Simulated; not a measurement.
**SrTiO3: an energy map of one atom and further scans**

The task, for SrTiO3: map the energy of atom 2 (Ti) over a plane and see what random moves of the atoms cost.

Program: an electronic-structure code. Level of theory: DFT PBEsol, scalar-relativistic, plane waves, PAW. These are calculated values, not measurements.

1 further run of the same task is left out (set aside as unsound or not needed). Runs told in other sessions of the task aren't counted.

**1. Starting point**

The structure is cubic, space group Pm-3m (No. 221). The conventional cell has a = 3.891 Å, b = 3.891 Å, c = 3.891 Å, α = 90.00°, β = 90.00°, γ = 90.00°. Sr (site symmetry m-3m) is surrounded by 12 O at 2.75 Å. Around Ti (site symmetry m-3m) lie 6 O at 1.95 Å. O (site symmetry 4/mmm) has 2 Ti at 1.95 Å and 4 Sr at 2.75 Å in its first shell of neighbours.

Structure file:

```
CELL_PARAMETERS angstrom
3.89112 0.00000 0.00000
0.00000 3.89112 0.00000
0.00000 0.00000 3.89112
ATOMIC_POSITIONS crystal
Sr 0.00000 0.00000 0.00000
Ti 0.50000 0.50000 0.50000
O 0.00000 0.50000 0.50000
O 0.50000 0.00000 0.50000
O 0.50000 0.50000 0.00000
```

It is the result of an earlier relaxation at this level (volume 11.78 Å³/atom; gap on the mesh: 1.85 eV).

**2. Zero of energy**

Reference values: F = -7657.2430 eV; pressure 0.00 GPa; largest force 0.000 eV/Å; gap on the mesh 1.85 eV. It was computed beforehand with the settings of the runs below.

**3. Setting up an energy map of one atom**

Atom 2 (Ti) is moved by p along (0.000, 1.000, 0.000) and q along (0.000, 0.000, 1.000) (Å), all else fixed; its images in the other cells move with it. Points alike by symmetry are run once.

**4. p = -0.200, q = -0.200**

The input, input.yaml:

```yaml
crystal:
  lattice:
    - [3.8911201354, 0.0, 0.0]
    - [0.0, 3.8911201354, 0.0]
    - [0.0, 0.0, 3.8911201354]
  atoms:
    - { symbol: Sr, position: [0.0, 0.0, 0.0] }
    - { symbol: Ti, position: [0.5, 0.4486009187, 0.4486009187] }
    - { symbol: O, position: [0.0, 0.5, 0.5] }
    - { symbol: O, position: [0.5, 0.0, 0.5] }
    - { symbol: O, position: [0.5, 0.5, 0.0] }
basis:
  ecutwfc: 420
kpoints:
  mp_grid: { grid: [8, 8, 8] }
hamiltonian:
  xc: pbesol
scf:
  occupations: { method: gaussian, width: 0.05 }
output:
  forces: true
  stress: true
  eigenvalues: true
```

Run with:

```console
$ dft run input.yaml --threads 2 --pin off --max-ram 5120MiB --backend cpu --events-out ev --progress --plain --runs-dir out
```

Log, cut to the lines that bear on the results:

```text
Warning: RAYON_NUM_THREADS=2 ignored (pool sized by the plan → 2); use --threads N
[...]
Pseudopotentials: kind: paw
Pseudopotential: Sr, paw, valence charge 10, recommended cutoff 420 eV (normal), Sr.paw
Pseudopotential: Ti, paw, valence charge 12, recommended cutoff 420 eV (normal), Ti.paw
Pseudopotential: O, paw, valence charge 6, recommended cutoff 420 eV (normal), O.paw
Functional definition: PBEsol
[...]
Crystal: 5 atoms, lattice volume = 58.915 Å³
Basis set: ecut = 420 eV, 1189 PW (Γ), exchange–correlation on 54×54×54 points (8 copies of the dense FFT grid, shifted against one another)
Bands: 25, of which v1, the nominal top of the filled ones, is band 20 counted from 1 (19 counted from 0)
Symmetry: 4 space group operations
Space group: Amm2 (ITA 38), of the structure as read, at distance tolerance 3.9e-5 Å
k-points: 105 of 512 (time reversal used)
[...]
SCF iter   1: F=—  HF=-7657.000606 eV  |F-HF|=—  |Δ(HF+E_count)|=         —  Δρ=1.68e-2  dr2=1.38e-1  ethr=1.77e-3  ⟨swp⟩=6.8  Hψ=13797  notcnv=0
[...]
SCF iter   6: F=-7656.970008 eV  HF=-7656.970008 eV  |F-HF|=4.23e-9  |Δ(HF+E_count)|=   4.01e-7  Δρ=7.34e-6  dr2=3.76e-8  ethr=2.50e-10  ⟨swp⟩=6.9  Hψ=12312  notcnv=0
[...]
SCF converged after 6 iterations
Free energy (F): -7656.970008 eV
[...]
E sigma→0 (E₀):  -7656.970008 eV
Fermi energy:    11.319383 eV
[...]
--- Forces (eV/Å), atoms counted from 1 ---
  atom   1  Sr     0.00000000    -0.64776182    -0.64776182
  atom   2  Ti     0.00000000     2.13524132     2.13524132
  atom   3  O      0.00000000    -0.13377686    -0.13377686
  atom   4  O      0.00000000    -1.26356054    -0.09019737
  atom   5  O      0.00000000    -0.09019737    -1.26356054
[...]
--- Stress (GPa, compression-positive) ---
        0.765269       0.000000       0.000000
        0.000000       7.958364       0.472277
        0.000000       0.472277       7.958364
  P = ⅓ Tr σ = 5.5607 GPa (55.607 kbar)
--- Band table (eV; the first three rows and the last of 105) ---
  k-point 0: bands = ["-45.6270", "-22.6531", "-22.1988", "-22.1211", "-22.0021", "-7.3661", "-6.3924", "-6.1943", "-4.6992", "-4.6748", "-4.6496", "7.1629", "7.2247", "7.2474", "8.1898", "8.2532", "8.5779", "9.0296", "9.0879", "9.3395", "12.6470", "12.9318", "13.3267", "15.1618"]
[...]
```

Wall time 8.5 s (2 threads of Arm Neoverse V1, shared host); peak memory 0.44 GiB.

**5. At p = -0.200, q = 0.000**

input.yaml: that of step 4 with these lines changed.

```diff
@@ -7,3 +7,3 @@
     - { symbol: Sr, position: [0.0, 0.0, 0.0] }
-    - { symbol: Ti, position: [0.5, 0.4486009187, 0.4486009187] }
+    - { symbol: Ti, position: [0.5, 0.4486009187, 0.5] }
     - { symbol: O, position: [0.0, 0.5, 0.5] }
```

Run with:

```console
$ dft run input.yaml --threads 2 --pin off --max-ram 5120MiB --backend cpu --events-out ev --progress --plain --runs-dir out
```

Log, cut to the lines that bear on the results:

```text
Warning: RAYON_NUM_THREADS=2 ignored (pool sized by the plan → 2); use --threads N
[...]
[... 5 set-up lines as earlier in the session ...]
[...]
Crystal: 5 atoms, lattice volume = 58.915 Å³
Basis set: ecut = 420 eV, 1189 PW (Γ), exchange–correlation on 54×54×54 points (8 copies of the dense FFT grid, shifted against one another)
Bands: 25, of which v1, the nominal top of the filled ones, is band 20 counted from 1 (19 counted from 0)
Symmetry: 8 space group operations
Space group: P4mm (ITA 99), of the structure as read, at distance tolerance 3.9e-5 Å
k-points: 75 of 512 (time reversal used)
[...]
SCF iter   1: F=—  HF=-7657.148338 eV  |F-HF|=—  |Δ(HF+E_count)|=         —  Δρ=1.70e-2  dr2=1.42e-1  ethr=1.77e-3  ⟨swp⟩=7.0  Hψ=9785  notcnv=0
[...]
SCF iter   6: F=-7657.117261 eV  HF=-7657.117261 eV  |F-HF|=5.90e-9  |Δ(HF+E_count)|=   3.40e-7  Δρ=1.01e-5  dr2=5.54e-8  ethr=2.50e-10  ⟨swp⟩=7.1  Hψ=8874  notcnv=0
[...]
SCF converged after 6 iterations
Free energy (F): -7657.117261 eV
[...]
E sigma→0 (E₀):  -7657.117261 eV
Fermi energy:    11.066418 eV
[...]
--- Forces (eV/Å), atoms counted from 1 ---
  atom   1  Sr     0.00000000    -0.60973476     0.00000000
  atom   2  Ti    -0.00000000     2.02124928     0.00000000
  atom   3  O      0.00000000    -0.12916996     0.00000000
  atom   4  O     -0.00000000    -1.15327726     0.00000000
  atom   5  O      0.00000000    -0.12916996     0.00000000
[...]
--- Stress (GPa, compression-positive) ---
        0.406225      -0.000000       0.000000
        0.000000       7.799721       0.000000
        0.000000       0.000000       0.406225
  P = ⅓ Tr σ = 2.8707 GPa (28.707 kbar)
--- Band table (eV; the first three rows and the last of 75) ---
[... band rows left out ...]
[...]
```

Run time: 6.1 s. Hardware: 2 threads of Arm Neoverse V1, shared host; peak memory 0.41 GiB.

**6. Point p = -0.200, q = -0.100**

input.yaml: that of step 5 with these lines changed.

```diff
@@ -7,3 +7,3 @@
     - { symbol: Sr, position: [0.0, 0.0, 0.0] }
-    - { symbol: Ti, position: [0.5, 0.4486009187, 0.5] }
+    - { symbol: Ti, position: [0.5, 0.4486009187, 0.4743004594] }
     - { symbol: O, position: [0.0, 0.5, 0.5] }
```

Run with:

```console
$ dft run input.yaml --threads 2 --pin off --max-ram 5120MiB --backend cpu --events-out ev --progress --plain --runs-dir out
```

Log, cut to the lines that bear on the results:

```text
Warning: RAYON_NUM_THREADS=2 ignored (pool sized by the plan → 2); use --threads N
[...]
[... 5 set-up lines as earlier in the session ...]
[...]
Crystal: 5 atoms, lattice volume = 58.915 Å³
Basis set: ecut = 420 eV, 1189 PW (Γ), exchange–correlation on 54×54×54 points (8 copies of the dense FFT grid, shifted against one another)
Bands: 25, of which v1, the nominal top of the filled ones, is band 20 counted from 1 (19 counted from 0)
Symmetry: 2 space group operations
Space group: Pm (ITA 6), of the structure as read, at distance tolerance 3.9e-5 Å
k-points: 170 of 512 (time reversal used)
[...]
SCF iter   1: F=—  HF=-7657.124733 eV  |F-HF|=—  |Δ(HF+E_count)|=         —  Δρ=1.70e-2  dr2=1.43e-1  ethr=1.77e-3  ⟨swp⟩=7.0  Hψ=22319  notcnv=0
[...]
SCF iter   6: F=-7657.093709 eV  HF=-7657.093709 eV  |F-HF|=1.46e-8  |Δ(HF+E_count)|=   3.56e-7  Δρ=1.07e-5  dr2=5.97e-8  ethr=2.50e-10  ⟨swp⟩=7.2  Hψ=20121  notcnv=0
[...]
SCF converged after 6 iterations
Free energy (F): -7657.093709 eV
[...]
E sigma→0 (E₀):  -7657.093709 eV
Fermi energy:    11.151510 eV
[...]
--- Forces (eV/Å), atoms counted from 1 ---
  atom   1  Sr     0.00000000    -0.61924642    -0.32088956
  atom   2  Ti     0.00000000     2.06670166     0.56686003
  atom   3  O      0.00000000    -0.13125751    -0.01410002
  atom   4  O      0.00000000    -1.18629645     0.00235000
  atom   5  O      0.00000000    -0.13001568    -0.23418419
[...]
--- Stress (GPa, compression-positive) ---
        0.479946       0.000000       0.000000
        0.000000       7.822430       0.425464
        0.000000       0.425466       2.187581
  P = ⅓ Tr σ = 3.4967 GPa (34.967 kbar)
--- Band table (eV; the first three rows and the last of 170) ---
[... band rows left out ...]
[...]
```

Wall time 14 s (2 threads of Arm Neoverse V1, shared host); peak memory 0.51 GiB.

**7. At p = -0.100, q = 0.000**

input.yaml: that of step 6 with these lines changed.

```diff
@@ -7,3 +7,3 @@
     - { symbol: Sr, position: [0.0, 0.0, 0.0] }
-    - { symbol: Ti, position: [0.5, 0.4486009187, 0.4743004594] }
+    - { symbol: Ti, position: [0.5, 0.4743004594, 0.5] }
     - { symbol: O, position: [0.0, 0.5, 0.5] }
```

Run with:

```console
$ dft run input.yaml --threads 2 --pin off --max-ram 5120MiB --backend cpu --events-out ev --progress --plain --runs-dir out
```

Log, cut to the lines that bear on the results:

```text
[...]
SCF converged after 6 iterations
Free energy (F): -7657.227185 eV
[...]
E sigma→0 (E₀):  -7657.227185 eV
Fermi energy:    10.967824 eV
[...]
--- Forces (eV/Å), atoms counted from 1 ---
  atom   1  Sr     0.00000000    -0.29991626     0.00000000
  atom   2  Ti    -0.00000000     0.43240095     0.00000000
  atom   3  O     -0.00000000    -0.00486078     0.00000000
  atom   4  O     -0.00000000    -0.12276266     0.00000000
  atom   5  O      0.00000000    -0.00486078     0.00000000
[...]
--- Stress (GPa, compression-positive) ---
        0.080094      -0.000000       0.000000
       -0.000000       1.815059       0.000000
        0.000000       0.000000       0.080094
  P = ⅓ Tr σ = 0.6584 GPa (6.584 kbar)
--- Band table (eV; the first three rows and the last of 75) ---
  k-point 0: bands = ["-46.0105", "-22.5606", "-22.4324", "-22.3977", "-22.3977", "-7.3832", "-6.3945", "-6.3345", "-4.5887", "-4.5887", "-4.5786", "7.1529", "7.1529", "7.1770", "8.7002", "8.7002", "8.7962", "9.5538", "9.5615", "9.5615", "11.9018", "12.1099", "12.1099", "14.5445"]
[...]
```

Wall time 6.2 s (2 threads of Arm Neoverse V1, shared host); peak memory 0.41 GiB.

**8. p = -0.100, q = -0.100**

input.yaml: that of step 7 with these lines changed.

```diff
@@ -7,3 +7,3 @@
     - { symbol: Sr, position: [0.0, 0.0, 0.0] }
-    - { symbol: Ti, position: [0.5, 0.4743004594, 0.5] }
+    - { symbol: Ti, position: [0.5, 0.4743004594, 0.4743004594] }
     - { symbol: O, position: [0.0, 0.5, 0.5] }
```

Run with:

```console
$ dft run input.yaml --threads 2 --pin off --max-ram 5120MiB --backend cpu --events-out ev --progress --plain --runs-dir out
```

Log, cut to the lines that bear on the results:

```text
Warning: RAYON_NUM_THREADS=2 ignored (pool sized by the plan → 2); use --threads N
[...]
[... 5 set-up lines as earlier in the session ...]
[...]
Crystal: 5 atoms, lattice volume = 58.915 Å³
Basis set: ecut = 420 eV, 1189 PW (Γ), exchange–correlation on 54×54×54 points (8 copies of the dense FFT grid, shifted against one another)
Bands: 25, of which v1, the nominal top of the filled ones, is band 20 counted from 1 (19 counted from 0)
[... 2 set-up lines as earlier in the session ...]
k-points: 105 of 512 (time reversal used)
[...]
SCF iter   1: F=—  HF=-7657.239762 eV  |F-HF|=—  |Δ(HF+E_count)|=         —  Δρ=1.72e-2  dr2=1.47e-1  ethr=1.77e-3  ⟨swp⟩=7.2  Hψ=13805  notcnv=0
[...]
SCF iter   6: F=-7657.208661 eV  HF=-7657.208661 eV  |F-HF|=1.36e-8  |Δ(HF+E_count)|=   3.32e-7  Δρ=6.52e-6  dr2=2.18e-8  ethr=2.50e-10  ⟨swp⟩=10.0  Hψ=13129  notcnv=0
[...]
SCF converged after 6 iterations
Free energy (F): -7657.208661 eV
[...]
E sigma→0 (E₀):  -7657.208661 eV
Fermi energy:    11.040815 eV
[...]
--- Forces (eV/Å), atoms counted from 1 ---
  atom   1  Sr     0.00000000    -0.30520858    -0.30520858
  atom   2  Ti     0.00000000     0.47964700     0.47964700
  atom   3  O      0.00000000    -0.00824510    -0.00824510
  atom   4  O      0.00000000    -0.15592718    -0.01024357
  atom   5  O      0.00000000    -0.01024357    -0.15592718
[...]
--- Stress (GPa, compression-positive) ---
        0.161599       0.000000       0.000000
        0.000000       1.891297       0.303827
        0.000000       0.303827       1.891297
  P = ⅓ Tr σ = 1.3147 GPa (13.147 kbar)
--- Band table (eV; the first three rows and the last of 105) ---
[... band rows left out ...]
[...]
```

Run time: 8.9 s. Hardware: 2 threads of Arm Neoverse V1, shared host; peak memory 0.44 GiB.

**9. All points together**

Energy above the undisturbed cell in eV/cell; points alike by symmetry are filled in, and a dash was not computed:

```csv
p \ q,-0.200,-0.100,0.000,0.100,0.200
-0.200,0.273,0.149,0.126,0.149,0.273
-0.100,0.149,0.034,0.016,0.034,0.149
0.000,0.126,0.016,0.000,0.016,0.126
0.100,0.149,0.034,0.016,0.034,0.149
0.200,0.273,0.149,0.126,0.149,0.273
```

Pressure in GPa:

```csv
p \ q,-0.200,-0.100,0.000,0.100,0.200
-0.200,5.6,3.5,2.9,3.5,5.6
-0.100,3.5,1.3,0.7,1.3,3.5
0.000,2.9,0.7,0.0,0.7,2.9
0.100,3.5,1.3,0.7,1.3,3.5
0.200,5.6,3.5,2.9,3.5,5.6
```

Gap on the mesh in eV:

```csv
p \ q,-0.200,-0.100,0.000,0.100,0.200
-0.200,2.66,2.15,1.90,2.15,2.66
-0.100,2.15,2.09,1.87,2.09,2.15
0.000,1.90,1.87,1.85,1.87,1.90
0.100,2.15,2.09,1.87,2.09,2.15
0.200,2.66,2.15,1.90,2.15,2.66
```

**10. Setting up rattled cells**

All atoms are moved at random with no net shift, in some cells together with a random strain.

[end of part 1 of 2]
